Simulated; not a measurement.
# C (Graphite 2H): a point defect seen from the nuclei (Y on a C site)

How do the nuclei near a point defect see it? The defect is Y on a C site in C (Graphite 2H) (cell charge -1), first unrelaxed. The cell is a supercell built from an entry of the Crystallography Open Database (COD) (the entry's cell lengths or inner coordinates differ somewhat from later room-temperature determinations). Planned: a single point, then a check of ecutrho_ratio with kind.

The COD entry's cell or inner coordinates are ideal or old and differ from later refinements, so a difference from it is no clean test against experiment.

Method: DFT, PBE, plane-wave PAW, default files, scalar-relativistic, as far as a step names no other.

1 further run of the same task is left out (it didn't finish).

## (1) The system as given

It takes space group P3m1 (No. 156, trigonal). Conventional cell: a = 7.410 Å, b = 7.410 Å, c = 6.790 Å, α = 90.00°, β = 90.00°, γ = 120.00°. Y (site symmetry 3m) is surrounded by 3 C at 1.43 Å. Around C (site symmetry 1) lie 3 C at 1.43 Å. C (site symmetry 3m) has 3 C at 1.43 Å as nearest neighbours. Only part of the 14 independent sites is listed.

Coordinates:

```cif
data_structure
_symmetry_space_group_name_H-M 'P3m1'
_symmetry_Int_Tables_number 156
_cell_length_a 7.4100
_cell_length_b 7.4100
_cell_length_c 6.7900
_cell_angle_alpha 90.000
_cell_angle_beta 90.000
_cell_angle_gamma 120.000
_cell_volume 322.88
loop_
_atom_site_label
_atom_site_type_symbol
_atom_site_symmetry_multiplicity
_atom_site_Wyckoff_symbol
_atom_site_fract_x
_atom_site_fract_y
_atom_site_fract_z
_atom_site_occupancy
Y1 Y 1 a 0.00000 0.00000 0.00000 1
C1 C 6 e 0.00000 0.33333 0.00000 1
C2 C 1 b 0.33333 0.66667 0.00000 1
C3 C 1 c 0.66667 0.33333 0.00000 1
C4 C 1 a 0.00000 0.00000 0.50000 1
C5 C 6 e 0.00000 0.33333 0.50000 1
C6 C 1 b 0.33333 0.66667 0.50000 1
C7 C 1 c 0.66667 0.33333 0.50000 1
C8 C 3 d 0.11111 0.22222 0.00500 1
C9 C 3 d 0.11111 0.55556 0.00500 1
C10 C 3 d 0.44444 0.22222 0.00500 1
C11 C 3 d 0.22222 0.11111 0.50500 1
C12 C 3 d 0.22222 0.44444 0.50500 1
C13 C 3 d 0.55556 0.11111 0.50500 1
```

Atom 1 of the input is the impurity.

## (2) Single point at the given positions

The input, input.yaml:

```yaml
crystal:
  lattice:
    - [7.41, 0.0, 0.0]
    - [-3.705, 6.4172482419, 0.0]
    - [0.0, 0.0, 6.79]
  atoms:
    - { symbol: "Y", position: [0.0, 0.0, 0.0] }
    - { symbol: C, position: [0.0, 0.3333333333, 0.0] }
    - { symbol: C, position: [0.0, 0.6666666667, 0.0] }
    - { symbol: C, position: [0.3333333333, 0.0, 0.0] }
    - { symbol: C, position: [0.3333333333, 0.3333333333, 0.0] }
    - { symbol: C, position: [0.3333333333, 0.6666666667, 0.0] }
    - { symbol: C, position: [0.6666666667, 0.0, 0.0] }
    - { symbol: C, position: [0.6666666667, 0.3333333333, 0.0] }
    - { symbol: C, position: [0.6666666667, 0.6666666667, 0.0] }
    - { symbol: C, position: [0.0, 0.0, 0.5] }
    - { symbol: C, position: [0.0, 0.3333333333, 0.5] }
    - { symbol: C, position: [0.0, 0.6666666667, 0.5] }
    - { symbol: C, position: [0.3333333333, 0.0, 0.5] }
    - { symbol: C, position: [0.3333333333, 0.3333333333, 0.5] }
    - { symbol: C, position: [0.3333333333, 0.6666666667, 0.5] }
    - { symbol: C, position: [0.6666666667, 0.0, 0.5] }
    - { symbol: C, position: [0.6666666667, 0.3333333333, 0.5] }
    - { symbol: C, position: [0.6666666667, 0.6666666667, 0.5] }
    - { symbol: C, position: [0.1111111111, 0.2222222222, 0.005] }
    - { symbol: C, position: [0.1111111111, 0.5555555556, 0.005] }
    - { symbol: C, position: [0.1111111111, 0.8888888889, 0.005] }
    - { symbol: C, position: [0.4444444444, 0.2222222222, 0.005] }
    - { symbol: C, position: [0.4444444444, 0.5555555556, 0.005] }
    - { symbol: C, position: [0.4444444444, 0.8888888889, 0.005] }
    - { symbol: C, position: [0.7777777778, 0.2222222222, 0.005] }
    - { symbol: C, position: [0.7777777778, 0.5555555556, 0.005] }
    - { symbol: C, position: [0.7777777778, 0.8888888889, 0.005] }
    - { symbol: C, position: [0.2222222222, 0.1111111111, 0.505] }
    - { symbol: C, position: [0.2222222222, 0.4444444444, 0.505] }
    - { symbol: C, position: [0.2222222222, 0.7777777778, 0.505] }
    - { symbol: C, position: [0.5555555556, 0.1111111111, 0.505] }
    - { symbol: C, position: [0.5555555556, 0.4444444444, 0.505] }
    - { symbol: C, position: [0.5555555556, 0.7777777778, 0.505] }
    - { symbol: C, position: [0.8888888889, 0.1111111111, 0.505] }
    - { symbol: C, position: [0.8888888889, 0.4444444444, 0.505] }
    - { symbol: C, position: [0.8888888889, 0.7777777778, 0.505] }
total_charge: -1
kpoints:
  mp_grid: { grid: [3, 3, 3] }
scf:
  occupations: { method: fermi_dirac, width: 0.01 }
hamiltonian:
  xc: pbe
  pseudopotentials: { kind: paw }
output:
  forces: true
  stress: true
  populations: true
  efg: { contact_densities: true }
  write_density: true
  write_potential: true
  elf: true
  volumetric_format: npy
```

On the command line:

```console
dft run input.yaml --threads 1 --pin off --max-ram 2560MiB --backend cpu --events-out ev --progress --plain --runs-dir out
```

The log of the run:

```text
Warning: RAYON_NUM_THREADS=1 ignored (pool sized by the plan → 1); use --threads N
Y: output.efg is read without spin–orbit coupling, which moves field gradients at and beside such atoms by some per cent and up to a factor of two; PAW files take it under magnetization.noncollinear and magnetization.spin_orbit
Engine: dft, aarch64-unknown-linux-gnu
Pseudopotentials: kind: paw
Pseudopotential: Y, paw, valence charge 11, recommended cutoff 420 eV (normal), Y.paw
Pseudopotential: C, paw, valence charge 4, recommended cutoff 420 eV (normal), C.paw
Functional definition: PBE
  parameter kappa = 0.804
  parameter beta = 0.06672455060314922
  exchange = pbe_x(kappa = kappa, mu = beta*pi^2/3)
  correlation = pbe_c(beta = beta)
Crystal: 36 atoms, lattice volume = 322.877 Å³
Basis set: ecut = 420 eV, 6299 PW (Γ), exchange–correlation on 100×100×96 points (8 copies of the dense FFT grid, shifted against one another)
Bands: 112, of which v1, the nominal top of the filled ones, is band 76 counted from 1 (75 counted from 0)
Symmetry: 6 space group operations
Space group: P3m1 (ITA 156), of the structure as read, at distance tolerance 6.9e-5 Å
k-points: 7 of 27 (time reversal used)
Non-local potential: Y, projectors of the file, l = 0: 3, l = 1: 2, l = 2: 2, l = 3: 1
Non-local potential: C, projectors of the file, l = 0: 2, l = 1: 2, l = 2: 1
PAW form: soft (Blöchl's): semilocal exchange-correlation on the pseudo side does not see the compensation charge
PAW one-centre angular grid: Y, 590 points (default); XC on 64 Gauss nodes
PAW one-centre angular grid: C, 110 points (default); XC on 64 Gauss nodes
Initial density: superposition of atomic densities (neutral atoms scaled as one to the charged cell's electrons: chi_scale 0, normalization atom), corrected by the library's trained network
Initial wavefunctions: pseudopotential atomic-orbital guess
Functional: x = pbe(κ = 0.804, μ = 0.2195149727645171), c = pbe(β = 0.06672455060314922)
SCF iter   1: F=—  HF=-12585.376017 eV  |F-HF|=—  |Δ(HF+E_count)|=         —  Δρ=3.98e-2  dr2=5.75e0  ethr=1.77e-3  ⟨swp⟩=8.9  Hψ=3972  notcnv=0  defer=145
preconditioner: auto → Kerker (q_TF=auto, 2.406 Å⁻¹)  [metal: Δε(μ)=0.017 eV  Ē_g=15.111 eV  σ=0.010 eV  W_gap=0.39  n_scr=70 (ndim 8)  ℏωp=25.0 eV  f_vac=0.004  D(μ)=28.60/eV (n_scr^D=356)]
SCF iter   2: F=—  HF=-12584.511676 eV  |F-HF|=—  |Δ(HF+E_count)|=   8.64e-1  Δρ=1.75e-2  dr2=1.20e0  ethr=1.77e-3  ⟨swp⟩=2.0  Hψ=1460  notcnv=0  defer=167
preconditioner: auto → Resta (q_TF=auto, 2.406 Å⁻¹)  ε∞=3.7  [insulator: Δε(μ)=0.033 eV  Ē_g=15.121 eV  σ=0.010 eV  W_gap=0.62  n_scr=70 (ndim 8)  ℏωp=25.0 eV  f_vac=0.005  D(μ)=21.85/eV (n_scr^D=228)  ε∞_Penn≈3.7]
[... 6 lines left out ...]
SCF iter   9: F=—  HF=-12584.262274 eV  |F-HF|=—  |Δ(HF+E_count)|=   1.24e-4  Δρ=6.19e-6  dr2=1.25e-7  ethr=1.55e-9  ⟨swp⟩=2.0  Hψ=1100  notcnv=0  defer=198
SCF iter  10: F=—  HF=-12584.262274 eV  |F-HF|=—  |Δ(HF+E_count)|=   6.74e-8  Δρ=5.34e-6  dr2=1.88e-7  ethr=6.58e-11  ⟨swp⟩=23.0  Hψ=7650  notcnv=0
SCF iter  11: F=-12584.262274 eV  HF=-12584.262274 eV  |F-HF|=2.87e-10  |Δ(HF+E_count)|=   4.29e-9  Δρ=5.55e-7  dr2=7.70e-10  ethr=6.58e-11  ⟨swp⟩=7.0  Hψ=4273  notcnv=0
SCF 1 converged in 11 iterations: F = -12584.262274 eV  dr2 = 7.70e-10
SCF converged after 11 iterations
Free energy (F): -12584.262274 eV
Harris-Foulkes:  -12584.262274 eV  (|F-HF|=2.87e-10)
Internal energy: -12584.252145 eV  (E = F + TS)
E sigma→0 (E₀):  -12584.257209 eV
Entropy (-TS):   -0.010128 eV (-0.281 meV/atom)
Fermi energy:    8.233437 eV
--- Per-component energies (eV) ---
  E_band       = -336.404155
  E_kinetic    = 3596.450596
  E_local      = -6432.880763  (includes V_loc(G=0)·N_el)
  E_nonlocal   = 1032.242706
  E_hartree    = 2046.033449
  E_xc         = -1883.303612
  E_vxc        = -2319.216049  (∫ρ·V_xc dr)
  E_paw        = -6313.823635  (= ΣΔE_a)
  E_vpaw       = -305.068182  (= ΣTr[D̂ρ^β])
  E_aug_tail   = 0.000263  (compensation charges beyond the density's cutoff)
  E_ewald      = -4628.971148
  E_smearing   = -0.010128  (= −TS)
  E_closure    = -0.000000  (closes the sum)
  E_deformation_potential = -14.901982  (in the stress; not in F)
  Σ components = -12584.262274   (vs F -12584.262274, Δ=0.00e0)
--- Forces (eV/Å), atoms counted from 1 ---
  atom   1  Y      0.00000000     0.00000000    -3.41463039
  atom   2  C     -1.75683929     1.03798166     0.44902388
  atom   3  C      0.02049885    -2.04045828     0.44902388
  atom   4  C      1.77733813     1.00247662     0.44902388
  atom   5  C      1.75683929     1.03798166     0.44902388
  atom   6  C      0.00000000    -0.00000000     0.56258839
  atom   7  C     -1.77733813     1.00247662     0.44902388
  atom   8  C      0.00000000    -0.00000000     0.48011711
  atom   9  C     -0.02049885    -2.04045828     0.44902388
  atom  10  C      0.00000000     0.00000000     0.50290792
  atom  11  C     -0.02821264     0.03113439     0.55060317
  atom  12  C      0.01285685    -0.04000005     0.55060317
  atom  13  C      0.04106949     0.00886567     0.55060317
  atom  14  C      0.02821264     0.03113439     0.55060317
  atom  15  C      0.00000000     0.00000000     0.55607245
  atom  16  C     -0.04106949     0.00886567     0.55060317
  atom  17  C      0.00000000     0.00000000     0.55272075
  atom  18  C     -0.01285685    -0.04000005     0.55060317
  atom  19  C      0.00000000    32.99833441     1.03950462
  atom  20  C      0.11661808     0.06732948    -0.64927790
  atom  21  C     28.57739588   -16.49916720     1.03950462
  atom  22  C      0.26613177     0.15365125    -0.48894369
  atom  23  C     -0.11661808     0.06732948    -0.64927790
  atom  24  C      0.00000000    -0.13465896    -0.64927790
  atom  25  C     -0.26613177     0.15365125    -0.48894369
  atom  26  C      0.00000000    -0.30730249    -0.48894369
  atom  27  C    -28.57739588   -16.49916720     1.03950462
  atom  28  C      0.20365458     0.11758002    -0.53597255
  atom  29  C      0.00000000     0.00991801    -0.55612177
  atom  30  C      0.00858924    -0.00495900    -0.55612177
  atom  31  C      0.00000000     0.05277109    -0.55501750
  atom  32  C      0.04570110    -0.02638554    -0.55501750
  atom  33  C     -0.00858924    -0.00495900    -0.55612177
  atom  34  C     -0.20365458     0.11758002    -0.53597255
  atom  35  C     -0.04570110    -0.02638554    -0.55501750
  atom  36  C      0.00000000    -0.23516005    -0.53597255
  max |Σ_I F_I| component: 5.21e-5 eV/Å
--- Stress (GPa, compression-positive) ---
       39.288400       0.000000       0.000000
        0.000000      39.288400       0.000000
        0.000000       0.000000       0.890077
  P = ⅓ Tr σ = 26.4890 GPa (264.890 kbar)
--- PAW observables at the nuclei: V_zz in 10²¹ V/m², potentials from the cell's mean, atoms counted from 1 ---
  atom   1  Y  V_zz =   -84.044111   η = 0.0000   by run symmetry: allowed
            electrostatic potential = -5716.088605 V   contact ρ = 443886.487743 e/Å³
  atom   2  C  V_zz =    -1.264751   η = 0.5115   by run symmetry: allowed
            electrostatic potential = -413.617144 V   contact ρ = 867.154414 e/Å³
  atom   3  C  V_zz =    -1.264751   η = 0.5115   by run symmetry: allowed
            electrostatic potential = -413.617144 V   contact ρ = 867.154413 e/Å³
  atom   4  C  V_zz =    -1.264751   η = 0.5115   by run symmetry: allowed
            electrostatic potential = -413.617144 V   contact ρ = 867.154414 e/Å³
  atom   5  C  V_zz =    -1.264751   η = 0.5115   by run symmetry: allowed
            electrostatic potential = -413.617144 V   contact ρ = 867.154414 e/Å³
  atom   6  C  V_zz =    +2.013453   η = 0.0000   by run symmetry: allowed
            electrostatic potential = -413.708900 V   contact ρ = 867.036229 e/Å³
  atom   7  C  V_zz =    -1.264751   η = 0.5115   by run symmetry: allowed
            electrostatic potential = -413.617144 V   contact ρ = 867.154414 e/Å³
  atom   8  C  V_zz =    +2.335340   η = 0.0000   by run symmetry: allowed
            electrostatic potential = -413.686384 V   contact ρ = 867.097357 e/Å³
  atom   9  C  V_zz =    -1.264751   η = 0.5115   by run symmetry: allowed
            electrostatic potential = -413.617144 V   contact ρ = 867.154413 e/Å³
  atom  10  C  V_zz =    +2.105220   η = 0.0000   by run symmetry: allowed
            electrostatic potential = -413.292566 V   contact ρ = 867.011604 e/Å³
  atom  11  C  V_zz =    +2.009818   η = 0.0348   by run symmetry: allowed
            electrostatic potential = -413.435658 V   contact ρ = 867.004504 e/Å³
  atom  12  C  V_zz =    +2.009818   η = 0.0348   by run symmetry: allowed
            electrostatic potential = -413.435658 V   contact ρ = 867.004504 e/Å³
  atom  13  C  V_zz =    +2.009818   η = 0.0348   by run symmetry: allowed
            electrostatic potential = -413.435658 V   contact ρ = 867.004504 e/Å³
  atom  14  C  V_zz =    +2.009818   η = 0.0348   by run symmetry: allowed
            electrostatic potential = -413.435658 V   contact ρ = 867.004504 e/Å³
  atom  15  C  V_zz =    +1.967677   η = 0.0000   by run symmetry: allowed
            electrostatic potential = -413.466373 V   contact ρ = 866.992074 e/Å³
  atom  16  C  V_zz =    +2.009818   η = 0.0348   by run symmetry: allowed
            electrostatic potential = -413.435658 V   contact ρ = 867.004504 e/Å³
  atom  17  C  V_zz =    +2.054426   η = 0.0000   by run symmetry: allowed
            electrostatic potential = -413.472756 V   contact ρ = 867.016574 e/Å³
  atom  18  C  V_zz =    +2.009818   η = 0.0348   by run symmetry: allowed
            electrostatic potential = -413.435658 V   contact ρ = 867.004504 e/Å³
  atom  19  C  V_zz =    -2.962247   η = 0.4654   by run symmetry: allowed
            electrostatic potential = -414.727401 V   contact ρ = 869.234012 e/Å³
  atom  20  C  V_zz =    +1.434203   η = 0.5879   by run symmetry: allowed
            electrostatic potential = -413.678674 V   contact ρ = 867.129785 e/Å³
  atom  21  C  V_zz =    -2.962247   η = 0.4654   by run symmetry: allowed
            electrostatic potential = -414.727401 V   contact ρ = 869.234012 e/Å³
  atom  22  C  V_zz =    +0.616876   η = 0.2305   by run symmetry: allowed
            electrostatic potential = -414.022841 V   contact ρ = 866.691570 e/Å³
  atom  23  C  V_zz =    +1.434203   η = 0.5879   by run symmetry: allowed
            electrostatic potential = -413.678674 V   contact ρ = 867.129785 e/Å³
  atom  24  C  V_zz =    +1.434203   η = 0.5879   by run symmetry: allowed
            electrostatic potential = -413.678674 V   contact ρ = 867.129785 e/Å³
  atom  25  C  V_zz =    +0.616876   η = 0.2305   by run symmetry: allowed
            electrostatic potential = -414.022841 V   contact ρ = 866.691570 e/Å³
  atom  26  C  V_zz =    +0.616876   η = 0.2305   by run symmetry: allowed
            electrostatic potential = -414.022841 V   contact ρ = 866.691570 e/Å³
  atom  27  C  V_zz =    -2.962247   η = 0.4654   by run symmetry: allowed
            electrostatic potential = -414.727401 V   contact ρ = 869.234012 e/Å³
  atom  28  C  V_zz =    +1.906705   η = 0.0687   by run symmetry: allowed
            electrostatic potential = -413.397504 V   contact ρ = 866.972109 e/Å³
  atom  29  C  V_zz =    +1.964649   η = 0.0067   by run symmetry: allowed
            electrostatic potential = -413.459309 V   contact ρ = 866.986479 e/Å³
  atom  30  C  V_zz =    +1.964649   η = 0.0067   by run symmetry: allowed
            electrostatic potential = -413.459309 V   contact ρ = 866.986479 e/Å³
  atom  31  C  V_zz =    +1.938770   η = 0.0175   by run symmetry: allowed
            electrostatic potential = -413.480532 V   contact ρ = 866.980232 e/Å³
  atom  32  C  V_zz =    +1.938770   η = 0.0175   by run symmetry: allowed
            electrostatic potential = -413.480532 V   contact ρ = 866.980232 e/Å³
  atom  33  C  V_zz =    +1.964649   η = 0.0067   by run symmetry: allowed
            electrostatic potential = -413.459309 V   contact ρ = 866.986479 e/Å³
  atom  34  C  V_zz =    +1.906705   η = 0.0687   by run symmetry: allowed
            electrostatic potential = -413.397504 V   contact ρ = 866.972109 e/Å³
  atom  35  C  V_zz =    +1.938770   η = 0.0175   by run symmetry: allowed
            electrostatic potential = -413.480532 V   contact ρ = 866.980232 e/Å³
  atom  36  C  V_zz =    +1.906705   η = 0.0687   by run symmetry: allowed
            electrostatic potential = -413.397504 V   contact ρ = 866.972109 e/Å³
--- Band table (eV; the first three rows and the last of 7) ---
[... 4 lines left out ...]
--- Löwdin populations: 36 sites ---
  site symbol       q [e]
     0      Y     10.7399
     1      C      4.0061
     2      C      4.0061
     3      C      4.0061
     4      C      4.0061
     5      C      3.9891
     6      C      4.0061
     7      C      3.9619
     8      C      4.0061
     9      C      4.0183
    10      C      3.9874
    11      C      3.9874
    12      C      3.9874
    13      C      3.9874
    14      C      3.9859
    15      C      3.9874
    16      C      3.9791
    17      C      3.9874
    18      C      3.9552
    19      C      3.9939
    20      C      3.9552
    21      C      4.0644
    22      C      3.9939
    23      C      3.9939
    24      C      4.0644
    25      C      4.0644
    26      C      3.9552
    27      C      4.0047
    28      C      3.9915
    29      C      3.9915
    30      C      3.9855
    31      C      3.9855
    32      C      3.9915
    33      C      4.0047
    34      C      3.9855
    35      C      4.0047
  spilling = 0.009075 (of n_electrons = 152.000000)
```

It took 54 s on 1 thread of Arm Neoverse V2, shared host; peak memory 0.64 GiB.

At the end: no gap over 0.1 eV on the mesh, largest force 33.015 eV/Å, pressure 26.5 GPa.

The printed gradients, by site: 10 of 14, those nearest the defect, the farthest of each element and the two largest gradients.

| site | atoms | distance from the defect (Å) | V_zz (10²¹ V/m²) | η | C_Q (MHz) |
| --- | --- | --- | --- | --- | --- |
| Y | 1 | 0.00 | -84.0 | 0.00 | – |
| C19 | 19, 21, 27 | 1.43 | -2.96 | 0.47 | – |
| C2 | 2, 3, 4, 5, … | 2.47 | -1.26 | 0.51 | – |
| C22 | 22, 25, 26 | 2.85 | 0.62 | 0.23 | – |
| C10 | 10 | 3.40 | 2.11 | 0.00 | – |
| C28 | 28, 34, 36 | 3.65 | 1.91 | 0.07 | – |
| C20 | 20, 23, 24 | 3.77 | 1.43 | 0.59 | – |
| C11 | 11, 12, 13, 14, … | 4.20 | 2.01 | 0.03 | – |
| C6 | 6 | 4.28 | 2.01 | 0.00 | – |
| C15 | 15 | 5.46 | 1.97 | 0.00 | – |

Conventions: |V_zz| ≥ |V_yy| ≥ |V_xx|, η = (V_xx − V_yy)/V_zz, C_Q = eQV_zz/h. Quadrupole moments are those of Pyykkö's year-2017 table. A dash under C_Q marks elements without a common quadrupolar isotope.

Direction of the V_zz axis (Cartesian unit vector):

```
site  atom     x      y     z
   Y     1  0.00   0.00  1.00
  C2     2  0.75   0.66  0.00
  C6     6  0.00   0.00  1.00
  C8     8  0.00   0.00  1.00
 C10    10  0.00   0.00  1.00
 C11    11  0.00   0.00  1.00
 C15    15  0.00   0.00  1.00
 C17    17  0.00   0.00  1.00
 C19    19  0.00  -0.03  1.00
 C20    20  0.00   0.00  1.00
```

Density in a lattice plane of the grid's cell (edges 7.41 and 7.41 Å, at 0.000 of the third edge), which holds Y and C.

Ten even steps from '0' (0.17 e/Å³) to '9' (3.52 e/Å³):
```
997655545554455545556899
667553223455532234567666
355421002454210023553222
244200002452000024431001
353100013531000135310001
453100235531012354310123
454323455543234555432345
455455444554554445545544
245443112454431124544211
245420002454200014541000
244200002442000025420000
453100024531000245310002
443111245432112455311124
454334555543345555433455
345554333455543334545433
246642112454321124543211
367520002453100024531001
687410013541000135410002
998410125531001245310137
997422344532223544322479
```
Columns run along the first of these edges and rows up along the second, over one cell in 24 and 20 even steps from the bottom left corner. Atoms in the plane (fractional): Y at (0.00, 0.00), C at (1.00, 0.33), C at (1.00, 0.67), C at (0.33, 0.00), C at (0.33, 0.33), C at (0.33, 0.67), C at (0.67, 0.00), C at (0.67, 0.33), C at (0.67, 0.67), C at (0.11, 0.22), C at (0.11, 0.56), C at (0.11, 0.89), C at (0.44, 0.22), C at (0.44, 0.56), C at (0.44, 0.89), C at (0.78, 0.22), C at (0.78, 0.56), C at (0.78, 0.89).

ELF in the same plane.

Values, 12 rows by 12 columns:
```
0.69 0.52 0.47 0.77 0.79 0.54 0.56 0.80 0.76 0.48 0.52 0.69
0.58 0.47 0.48 0.19 0.53 0.55 0.50 0.18 0.51 0.47 0.54 0.31
0.73 0.77 0.19 0.17 0.78 0.79 0.16 0.19 0.75 0.73 0.17 0.17
0.02 0.79 0.53 0.78 0.04 0.78 0.50 0.78 0.04 0.78 0.52 0.80
0.77 0.54 0.55 0.79 0.78 0.53 0.56 0.78 0.76 0.52 0.55 0.78
0.55 0.56 0.50 0.16 0.50 0.56 0.54 0.15 0.50 0.56 0.49 0.15
0.77 0.80 0.18 0.19 0.78 0.78 0.15 0.16 0.79 0.80 0.17 0.16
0.02 0.76 0.51 0.75 0.04 0.76 0.50 0.79 0.04 0.77 0.52 0.78
0.73 0.48 0.47 0.73 0.78 0.52 0.56 0.80 0.77 0.53 0.55 0.79
0.58 0.52 0.54 0.17 0.52 0.55 0.49 0.17 0.52 0.55 0.49 0.17
0.68 0.69 0.31 0.17 0.80 0.78 0.15 0.16 0.78 0.79 0.17 0.31
0.41 0.69 0.58 0.73 0.02 0.77 0.55 0.77 0.02 0.73 0.58 0.68
```
Columns run along the first of these edges and rows up along the second, over one cell in 12 and 12 even steps from the bottom left corner. Atoms in the plane (fractional): Y at (0.00, 0.00), C at (1.00, 0.33), C at (1.00, 0.67), C at (0.33, 0.00), C at (0.33, 0.33), C at (0.33, 0.67), C at (0.67, 0.00), C at (0.67, 0.33), C at (0.67, 0.67), C at (0.11, 0.22), C at (0.11, 0.56), C at (0.11, 0.89), C at (0.44, 0.22), C at (0.44, 0.56), C at (0.44, 0.89), C at (0.78, 0.22), C at (0.78, 0.56), C at (0.78, 0.89).

Both are smooth fields of the valence electrons: close to the nuclei they are not physical.

Outside the cores ELF peaks at 0.94 on the C–C line, 0.7 Å from C; 0.82 beside C, off the lines to its neighbours, 0.8 Å from C; 0.74 on the C–Y line, 0.6 Å from C.

(Continued in part 2 of 2.)
